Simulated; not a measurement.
**NdC2: a trial structure relaxed**

Where does this trial cell of NdC2 go when cell and atoms are let free?

Program: an electronic-structure code. Level of theory: DFT PBE, scalar-relativistic, plane waves, PAW; 4f electrons in the core of a trivalent norm-conserving potential. These are calculated values, not measurements.

### Step 1. The starting structure

Symmetry: Cmmm, No. 65, orthorhombic system. Conventional cell: a = 4.390 Å, b = 5.988 Å, c = 3.670 Å, α = 90.00°, β = 90.00°, γ = 90.00°. Around Nd (site symmetry mmm) lie 12 C at 2.93 to 3.00 Å. C (site symmetry m2m) is surrounded by 1 C at 1.23 Å.

Structure file:

```
CELL_PARAMETERS angstrom
2.19502 -2.99394 0.00000
2.19502 2.99394 0.00000
0.00000 0.00000 3.67021
ATOMIC_POSITIONS crystal
Nd 0.50000 0.50000 0.00000
C 0.10308 0.89692 0.50000
C 0.89692 0.10308 0.50000
```

A structure generator made this guess: species swapped into a database cell of CsO2 (Cmmm, No. 65), with Nd on the Cs sites and C on the O sites. Lengths come from tabulated atomic sizes and are only a guess.

### Step 2. A first look at the guess

Contents of input.yaml:

```yaml
crystal:
  lattice:
    - [2.19502344, -2.99394204, 0.0]
    - [2.19502344, 2.99394204, 0.0]
    - [0.0, 0.0, 3.67021388]
  atoms:
    - { symbol: Nd, position: [0.5, 0.5, 0.0] }
    - { symbol: C, position: [0.10308105, 0.89691895, 0.5] }
    - { symbol: C, position: [0.89691895, 0.10308105, 0.5] }
basis:
  ecutwfc: 660
kpoints:
  mp_grid: { grid: [6, 6, 6] }
hamiltonian:
  xc: pbe
  pseudopotentials:
    kind: paw
    paw: { Nd: "pseudopotentials/pbe/nc/lanthanide_3plus/Nd.nc.paw" }
scf:
  occupations: { method: gaussian, width: 0.1 }
  lower_state_search: "off"
output:
  forces: true
  stress: true
  eigenvalues: true
```

Command:

```console
> dft run input.yaml --threads 1 --pin off --max-ram 2560MiB --backend cpu --events-out ev --progress --plain --runs-dir out
```

The program printed, shortened:

```text
Warning: RAYON_NUM_THREADS=1 ignored (pool sized by the plan → 1); use --threads N
Nd: read from a norm-conserving record beside PAW files; such a site has no one-centre terms, and under a hybrid no exact exchange with its core (scaled_semilocal), whatever hamiltonian.pseudopotentials.frozen_core_exchange says
[...]
Pseudopotentials: kind: paw
Pseudopotential: Nd, nc, valence charge 11, recommended cutoff 653.07327 eV (normal), <dir>
Pseudopotential: C, paw, valence charge 4, recommended cutoff 420 eV (normal), C.paw
Functional definition: PBE
[...]
Crystal: 3 atoms, lattice volume = 48.240 Å³
Basis set: ecut = 660 eV, 1843 PW (Γ), exchange–correlation on 64×64×64 points (8 copies of the dense FFT grid, shifted against one another)
[...]
SCF converged after 7 iterations
Free energy (F): -1540.965826 eV
[...]
E sigma→0 (E₀):  -1540.963036 eV
Entropy (-TS):   -0.005579 eV (-1.860 meV/atom)
Fermi energy:    10.812154 eV
[...]
--- Forces (eV/Å), atoms counted from 1 ---
  atom   1  Nd     0.00000000     0.00000000     0.00000000
  atom   2  C      0.00000000    -4.62256951     0.00000000
  atom   3  C      0.00000000     4.62256951     0.00000000
[...]
--- Stress (GPa, compression-positive) ---
       -1.020632       0.000000       0.000000
        0.000000       8.822976       0.000000
        0.000000       0.000000     -15.395805
  P = ⅓ Tr σ = -2.5312 GPa (-25.312 kbar)
--- Band table (eV; the first three rows and the last of 52) ---
  k-point 0: bands = ["-27.8583", "-8.7690", "-8.7215", "-8.5357", "-4.5617", "5.6831", "6.8867", "7.2425", "7.7942", "9.3216", "9.7482", "14.2181", "14.2718", "14.6549"]
[...]
```

It took 3.4 s on 1 thread of Arm Neoverse V2, shared host; peak memory 0.31 GiB.

Read-out: pressure -2.5 GPa, largest force 4.62 eV/Å, gap on this mesh none (metal). A cheap, loose relaxation comes first.

[end of part 1 of 3]
